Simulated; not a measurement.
# Hf: stress in a strained cell

Aim: deform Hf (equal xx and yy strain of +2 %) and compute stress, forces and field gradients with LAPW, PAW and all-electron datasets made for the crystal.

Method: DFT PBEsol, scalar-relativistic.

### 1 Starting point

Symmetry: Im-3m, No. 229, cubic system. The conventional cell has a = 3.610 Å, b = 3.610 Å, c = 3.610 Å, α = 90.00°, β = 90.00°, γ = 90.00°. Hf (site symmetry m-3m) is surrounded by 8 Hf at 3.13 Å.

Coordinates:

```
CELL_PARAMETERS angstrom
-1.80500 1.80500 1.80500
1.80500 -1.80500 1.80500
1.80500 1.80500 -1.80500
ATOMIC_POSITIONS crystal
Hf 0.00000 0.00000 0.00000
```

### 2 After the deformation

Space group Im-3m before, I4/mmm after.

### 3 Full-potential LAPW

input.yaml reads:

```yaml
crystal:
  lattice:
    - [-1.8411, 1.8411, 1.805]
    - [1.8411, -1.8411, 1.805]
    - [1.8411, 1.8411, -1.805]
  atoms:
    - { symbol: Hf, position: [0.0, 0.0, 0.0] }
kpoints:
  mp_grid: { grid: [16, 16, 16] }
  band_path:
    path:
      - [0.0, 0.0, 0.0]
      - [0.0, 0.0, 0.5]
      - [-0.5, 0.5, 0.5]
      - [0.0, 0.0, 0.0]
      - [0.4902921953, 0.4902921953, -0.4902921953]
      - [-0.4902921953, 0.5097078047, 0.4902921953]
      - [-0.5, 0.5, 0.5]
      - [0.0, 0.0, 0.5]
      - [0.25, 0.25, 0.25]
    npoints: 5
scf:
  occupations: { method: fermi_dirac, width: 0.08 }
hamiltonian:
  xc: pbesol
  pseudopotentials: { kind: all_electron, lapw: { basis_error: 0.001 } }
output:
  forces: true
  stress: true
  eigenvalues: true
```

The run is started by

```console
$ dft run input.yaml --threads 1 --pin off --max-ram 3072MiB --backend cpu --events-out ev --progress --plain --runs-dir out
```

The log of the run, cut to the lines that bear on the results:

```text
LAPW: plane waves up to 7.352 Å⁻¹, error target 1.0e-3 eV per atom; small_component_spin mean_spin; Hf in spheres of 1.584 Å, 36 of its electrons in bands, Dirac shells []
[...]
Pseudopotentials: kind: all_electron
Pseudopotential: Hf, LAPW, valence charge 36, Koelling and Harmon's equation, gaussian nucleus
Functional definition: PBEsol
[...]
Crystal: 1 atoms, lattice volume = 24.473 Å³
Basis set: ecut = 205.9540499942664 eV, 169 PW (Γ), exchange–correlation at level 2
Bands: 22, of which v1, the nominal top of the filled ones, is band 18 counted from 1 (17 counted from 0)
Symmetry: 16 space group operations
Space group: I4/mmm (ITA 139), of the structure as read, at distance tolerance 2.9e-5 Å
k-points: 349 of 4096
[...]
SCF iter   1: F=—  HF=-410126.786809 eV  |F-HF|=—  |Δ(HF+E_count)|=         —  Δρ=2.02e-2  dr2=9.29e-2  ethr=2.57e-4  ⟨swp⟩=2.7  Hψ=48592  notcnv=0
[...]
SCF iter   8: F=-410126.658254 eV  HF=-410126.658254 eV  |F-HF|=3.61e-9  |Δ(HF+E_count)|=   5.47e-8  Δρ=1.02e-5  dr2=1.52e-8  ethr=2.30e-9  ⟨swp⟩=2.0  Hψ=23237  notcnv=0
[...]
NSCF: frozen V_eff on 41 k-points
SCF converged after 8 iterations
Free energy (F): -410126.658254 eV
[...]
E sigma→0 (E₀):  -410126.634978 eV
Entropy (-TS):   -0.046552 eV (-46.552 meV/atom)
Fermi energy:    17.836753 eV
[...]
--- Forces (eV/Å), atoms counted from 1 ---
  atom   1  Hf    -0.00000000     0.00000000    -0.00000000
[...]
--- Stress (GPa, compression-positive) ---
      -11.269451       0.000000       0.000000
        0.000000     -11.269451       0.000000
        0.000000       0.000000     -12.299501
  P = ⅓ Tr σ = -11.6128 GPa (-116.128 kbar)
--- Band table (eV; the first three rows and the last of 349) ---
  k-point 0: bands = ["-183.2129", "-183.2127", "-183.2125", "-183.2125", "-183.2100", "-43.9442", "-12.2756", "-12.2756", "-12.2751", "6.0721", "6.0721", "6.0724", "6.1255", "6.1255", "6.1282", "6.1503", "11.0862", "19.1232", "19.3219", "19.3219", "21.6549", "21.9275"]
[...]
```

Wall time 18 s (1 thread of Intel Xeon 6975P-C (Granite Rapids), shared host); peak memory 0.55 GiB.

In short: pressure -11.61 GPa; no gap.

### 4 PAW with frozen cores

input.yaml reads:

```yaml
crystal:
  lattice:
    - [-1.8411, 1.8411, 1.805]
    - [1.8411, -1.8411, 1.805]
    - [1.8411, 1.8411, -1.805]
  atoms:
    - { symbol: Hf, position: [0.0, 0.0, 0.0] }
kpoints:
  mp_grid: { grid: [16, 16, 16] }
scf:
  occupations: { method: fermi_dirac, width: 0.08 }
hamiltonian:
  xc: pbesol
  pseudopotentials: { kind: paw }
output:
  forces: true
  stress: true
  eigenvalues: true
  efg: { contact_densities: true }
  write_density: true
  write_potential: true
  elf: true
  volumetric_format: npy
```

The run is started by

```console
$ dft run input.yaml --threads 1 --pin off --max-ram 3072MiB --backend cpu --events-out ev --progress --plain --runs-dir out
```

The log of the run:

```text
Hf: output.efg is read without spin–orbit coupling, which moves field gradients at and beside such atoms by some per cent and up to a factor of two; PAW files take it under magnetization.noncollinear and magnetization.spin_orbit
Engine: dft
Pseudopotentials: kind: paw
Pseudopotential: Hf, paw, valence charge 26, recommended cutoff 420 eV (normal)
[... 1 set-up line as earlier in the session ...]
  exchange = pbesol_x
  correlation = pbesol_c
Crystal: 1 atoms, lattice volume = 24.473 Å³
Basis set: ecut = 420 eV, 459 PW (Γ), exchange–correlation on 48×48×48 points (8 copies of the dense FFT grid, shifted against one another)
Bands: 17, of which v1, the nominal top of the filled ones, is band 13 counted from 1 (12 counted from 0)
[... 2 set-up lines as earlier in the session ...]
k-points: 349 of 4096
Non-local potential: Hf, projectors of the file, l = 0: 3, l = 1: 2, l = 2: 2, l = 3: 3
PAW form: soft (Blöchl's): semilocal exchange-correlation on the pseudo side does not see the compensation charge
PAW frozen core: Hf, regenerated for the run's functional, and the local potential with it (the file was generated under x = pbe(κ = 0.804, μ = 0.2195149727645171), c = pbe(β = 0.06672455060314922))
PAW one-centre angular grid: Hf, 590 points (default); XC on 64 Gauss nodes
Initial density: superposition of atomic densities (neutral atoms: chi_scale 0, normalization atom), corrected by the library's trained network
Initial wavefunctions: pseudopotential atomic-orbital guess
Functional: x = pbesol(κ = 0.804, μ = 0.12345679012345678), c = pbesol(β = 0.046)
SCF iter   1: F=—  HF=-15597.751723 eV  |F-HF|=—  |Δ(HF+E_count)|=         —  Δρ=2.89e-3  dr2=1.31e-3  ethr=1.77e-3  ⟨swp⟩=4.7  Hψ=24801  notcnv=0
preconditioner: auto → Kerker (q_TF=auto, 2.756 Å⁻¹)  [metal: Δε(μ)=0.013 eV  Ē_g=18.269 eV  σ=0.080 eV  W_gap=0.04  n_scr=12 (ndim 8)  ℏωp=36.8 eV  f_vac=0.000  D(μ)=2.20/eV (n_scr^D=18)]
SCF iter   2: F=—  HF=-15597.751592 eV  |F-HF|=—  |Δ(HF+E_count)|=   1.31e-4  Δρ=1.79e-3  dr2=5.68e-4  ethr=5.03e-6  ⟨swp⟩=2.7  Hψ=12760  notcnv=0
SCF iter   3: F=—  HF=-15597.751649 eV  |F-HF|=—  |Δ(HF+E_count)|=   5.71e-5  Δρ=6.92e-4  dr2=8.08e-5  ethr=2.19e-6  ⟨swp⟩=2.0  Hψ=8894  notcnv=0
SCF iter   4: F=—  HF=-15597.751556 eV  |F-HF|=—  |Δ(HF+E_count)|=   9.36e-5  Δρ=1.73e-4  dr2=3.61e-6  ethr=3.11e-7  ⟨swp⟩=2.0  Hψ=9801  notcnv=0
SCF iter   5: F=—  HF=-15597.751556 eV  |F-HF|=—  |Δ(HF+E_count)|=   8.96e-8  Δρ=4.06e-5  dr2=2.35e-7  ethr=1.39e-8  ⟨swp⟩=1.4  Hψ=6233  notcnv=0
SCF iter   6: F=-15597.751556 eV  HF=-15597.751556 eV  |F-HF|=1.11e-8  |Δ(HF+E_count)|=   2.56e-8  Δρ=7.66e-6  dr2=1.26e-8  ethr=3.85e-10  ⟨swp⟩=7.7  Hψ=37220  notcnv=0
SCF 1 converged in 6 iterations: F = -15597.751556 eV  dr2 = 1.26e-8
  Residual-converged pass: ⟨swp⟩=1.0  Hψ=7330  notcnv=0  max |occ|·‖R‖ = 7.0e-9 eV (tolerance 1.0e-8 eV)  dr2=1.26e-8  dr2_onsite=4.51e-9  max |Δocc| = 2.2e-10
SCF converged after 6 iterations
Free energy (F): -15597.751556 eV
Harris-Foulkes:  -15597.751556 eV  (|F-HF|=1.11e-8)
Internal energy: -15597.704999 eV  (E = F + TS)
E sigma→0 (E₀):  -15597.728277 eV
Entropy (-TS):   -0.046557 eV (-46.557 meV/atom)
Fermi energy:    17.547517 eV
--- Per-component energies (eV) ---
  E_band       = -20.404959
  E_kinetic    = 421.265045
  E_local      = -5313.010596  (includes V_loc(G=0)·N_el)
  E_nonlocal   = -1239.240496
  E_hartree    = 2476.715905
  E_xc         = -296.232346
  E_vxc        = -263.989584  (∫ρ·V_xc dr)
  E_paw        = -6806.347179  (= ΣΔE_a)
  E_vpaw       = 1421.148981  (= ΣTr[D̂ρ^β])
  E_aug_tail   = -0.000001  (compensation charges beyond the density's cutoff)
  E_ewald      = -4842.106421
  E_core_change = 1.251092  (= ΣΔE_core)
  E_smearing   = -0.046557  (= −TS)
  E_closure    = -0.000000  (closes the sum)
  Σ components = -15597.751556   (vs F -15597.751556, Δ=0.00e0)
--- Forces (eV/Å), atoms counted from 1 ---
  atom   1  Hf     0.00000000     0.00000000     0.00000000
  max |Σ_I F_I| component: 2.37e-30 eV/Å
--- Stress (GPa, compression-positive) ---
      -11.282997       0.000000       0.000000
        0.000000     -11.282997       0.000000
        0.000000       0.000000     -12.313886
  P = ⅓ Tr σ = -11.6266 GPa (-116.266 kbar)
--- PAW observables at the nuclei: V_zz in 10²¹ V/m², potentials from the cell's mean, atoms counted from 1 ---
  atom   1  Hf V_zz =    -0.060153   η = 0.0000   by run symmetry: allowed
            electrostatic potential = -14181.321232 V   contact ρ = 7519122.324651 e/Å³
--- Band table (eV; the first three rows and the last of 349) ---
  k-point 0: bands = ["-44.2286", "-12.5636", "-12.5636", "-12.5631", "5.7935", "5.7935", "5.7939", "5.8472", "5.8472", "5.8499", "5.8717", "10.7979", "18.8342", "19.0330", "19.0330", "21.3662", "21.6388"]
  k-point 1: bands = ["-44.2269", "-12.5881", "-12.5707", "-12.5634", "5.7941", "5.7952", "5.7953", "5.8457", "5.8468", "5.8493", "5.8697", "10.9268", "18.8073", "18.9480", "19.1600", "21.2273", "21.6326"]
  k-point 2: bands = ["-44.2221", "-12.6571", "-12.5922", "-12.5629", "5.7958", "5.7995", "5.7999", "5.8417", "5.8457", "5.8470", "5.8649", "11.3017", "18.6853", "18.7181", "19.5366", "20.9586", "21.6241"]
  k-point 348: bands = ["-44.1491", "-13.0038", "-13.0038", "-12.9795", "5.7790", "5.8164", "5.8170", "5.8170", "5.8535", "5.8554", "5.8554", "15.3027", "15.3493", "23.6355", "23.6355", "23.6979", "23.9392"]
```

Wall time 5.8 s (1 thread of Intel Xeon 6975P-C (Granite Rapids), shared host); peak memory 0.51 GiB.

This run gives: pressure -11.63 GPa; no gap; Vzz Hf -0.06 (η = 0.00) (10²¹ V/m²).

The fields are shown in the conventional cell of this run's space group, carried over from its grid by interpolation.

Density in a lattice plane of the grid's cell (edges 3.68 and 3.61 Å, at 0.000 of the third edge), which holds Hf.

Values in e/Å³, 12 rows by 12 columns:
```
23.77 15.70  4.76  0.97  0.22  0.16  0.15  0.16  0.22  0.97  4.75 15.69
 7.47  4.99  1.63  0.45  0.19  0.15  0.15  0.15  0.19  0.45  1.63  4.98
 1.50  1.07  0.46  0.23  0.17  0.15  0.15  0.15  0.17  0.23  0.46  1.06
 0.26  0.23  0.19  0.17  0.15  0.15  0.15  0.15  0.15  0.17  0.19  0.23
 0.17  0.16  0.16  0.15  0.15  0.15  0.15  0.15  0.15  0.15  0.16  0.16
 0.15  0.15  0.15  0.15  0.15  0.15  0.15  0.15  0.15  0.15  0.15  0.15
 0.17  0.16  0.16  0.15  0.15  0.15  0.15  0.15  0.15  0.15  0.16  0.16
 0.26  0.23  0.19  0.17  0.15  0.15  0.15  0.15  0.15  0.17  0.19  0.23
 1.50  1.06  0.46  0.23  0.17  0.15  0.15  0.15  0.17  0.23  0.46  1.07
 7.47  4.98  1.63  0.45  0.19  0.15  0.15  0.15  0.19  0.45  1.63  4.99
23.77 15.69  4.75  0.97  0.22  0.16  0.15  0.16  0.22  0.97  4.76 15.70
35.53 23.42  7.01  1.35  0.24  0.16  0.15  0.16  0.24  1.35  7.01 23.42
```
Columns run along the first of these edges and rows up along the second, over one cell in 12 and 12 even steps from the bottom left corner. Atoms in the plane (fractional): Hf at (0.00, 0.00).

ELF in the same plane.

Ten even steps from ' ' (0.13) to '@' (0.84):
```
@@@@@@@@%%**--    ..::======::..    --**%%@@@@@@
@@@@@@@@##==::    ..--==++==--..    ::==##@@@@@@
@@@@%%##++--..    ::--++++++--::    ..--++##%%@@
####**==--..    ..--==++**++==--..    ..--==**##
----::..      ..::==++++**++++==::..      ..::--
..          ..::==++++++**++++++==::..          
        ..::--==++++++++++++++++++==--::..      
......::--====++++++++++++++++++++++====--::....
------==++++******++++++==++++++******++++==----
======++++********++++======++++********++++====
------==++++******++++++==++++++******++++==----
......::--====++++++++++++++++++++++====--::....
        ..::--==++++++++++++++++++==--::..      
..          ..::==++++++**++++++==::..          
----::..      ..::==++++**++++==::..      ..::--
####**==--..    ..--==++**++==--..    ..--==**##
@@@@%%##++--..    ::--++++++--::    ..--++##%%@@
@@@@@@@@##==::    ..--==++==--..    ::==##@@@@@@
@@@@@@@@%%**--    ..::======::..    --**%%@@@@@@
%%@@@@@@@@**--      ::--==--::      --**@@@@@@@@
```
Columns run along the first of these edges and rows up along the second, over one cell in 24 and 20 even steps from the bottom left corner. Atoms in the plane (fractional): Hf at (0.00, 0.00).

Both are smooth fields of the valence electrons: close to the nuclei they are not physical.

Maxima of ELF outside the ion cores: 0.59 between the atoms, 2.0 Å from Hf.

### 5 Datasets made for this crystal

Changes to input.yaml since step 4:

```diff
@@ -13,3 +13,3 @@
   xc: pbesol
-  pseudopotentials: { kind: paw }
+  pseudopotentials: { kind: all_electron, datasets: crystal }
 output:
@@ -19,5 +19 @@
   efg: { contact_densities: true }
-  write_density: true
-  write_potential: true
-  elf: true
-  volumetric_format: npy
```

The run is started by

```console
$ dft run input.yaml --threads 1 --pin off --max-ram 3072MiB --backend cpu --events-out ev --progress --plain --runs-dir out
```

The log of the run, cut to the lines that bear on the results:

```text
[...]
band count auto-derived: 18 (N_el = 26.0; filled up to band 13; 17 by the electrons, moments and atoms)
Hf: output.efg is read without spin–orbit coupling, which moves field gradients at and beside such atoms by some per cent and up to a factor of two; PAW files take it under magnetization.noncollinear and magnetization.spin_orbit
[...]
[... 1 set-up line as earlier in the session ...]
Pseudopotential: Hf, paw, valence charge 26, recommended cutoff 400 eV (normal), Koelling and Harmon's equation, gaussian nucleus
[... 1 set-up line as earlier in the session ...]
[...]
Crystal: 1 atoms, lattice volume = 24.473 Å³
Basis set: ecut = 400 eV, 433 PW (Γ), exchange–correlation on 48×48×48 points (8 copies of the dense FFT grid, shifted against one another)
Bands: 18, of which v1, the nominal top of the filled ones, is band 13 counted from 1 (12 counted from 0)
[... 1 set-up line as earlier in the session ...]
[...]
Fermi energy:    17.836755 eV
[...]
  The terms above E_closure are by the made datasets' own strengths, without shells solved beside the bands.
--- Forces (eV/Å), atoms counted from 1 ---
  atom   1  Hf    -0.00000000     0.00000000    -0.00000000
[...]
--- Stress (GPa, compression-positive) ---
      -11.270845       0.000000      -0.000000
        0.000000     -11.270845       0.000000
       -0.000000       0.000000     -12.301353
  P = ⅓ Tr σ = -11.6143 GPa (-116.143 kbar)
--- PAW observables at the nuclei: V_zz in 10²¹ V/m², potentials from the cell's mean, atoms counted from 1 ---
  atom   1  Hf V_zz =    -0.069760   η = 0.0000   by run symmetry: allowed
            electrostatic potential = -14178.614172 V   contact ρ = 7515609.754029 e/Å³
--- Band table (eV; the first three rows and the last of 349) ---
  k-point 0: bands = ["-43.9442", "-12.2756", "-12.2756", "-12.2750", "6.0721", "6.0721", "6.0725", "6.1256", "6.1256", "6.1284", "6.1503", "11.0862", "19.1232", "19.3220", "19.3220", "21.6550"]
[...]
```

Run time: 18 s. Hardware: 1 thread of Intel Xeon 6975P-C (Granite Rapids), shared host; peak memory 0.8 GiB.

Read from it: pressure -11.61 GPa; no gap; Vzz Hf -0.07 (η = 0.00) (10²¹ V/m²).

### 6 Side by side

Stress (GPa, compression positive):

```csv
method,xx,yy,zz,yz,xz,xy
LAPW,-11.27,-11.27,-12.30,0.00,0.00,0.00
PAW,-11.28,-11.28,-12.31,0.00,0.00,0.00
crystal datasets,-11.27,-11.27,-12.30,0.00,0.00,0.00
```

| method | pressure (GPa) | Vzz Hf (10²¹ V/m²) | SCF cycles, all passes |
| --- | --- | --- | --- |
| LAPW | -11.61 | – | 8 |
| PAW | -11.63 | -0.06 | 6 |
| crystal datasets | -11.61 | -0.07 | 9 |

### 7 Summary of results

```
                                 quantity                                                 value
                                 pressure  LAPW -11.61, PAW -11.63, crystal datasets -11.61 GPa
largest shear or deviatoric stress (LAPW)                                              0.69 GPa
```

What this shows: The largest part of the stress beyond the pressure is 0.69 GPa in size, in the zz component. No run of the undeformed cell stands beside it, so the pressure holds what the given cell had before the change. PAW: stress within 0.01 GPa of LAPW. Crystal datasets: stress within 0.01 GPa of LAPW. Spin-orbit coupling is left out, though the cell holds Hf; in elements this heavy it can shift bands and gaps by tenths of an eV.
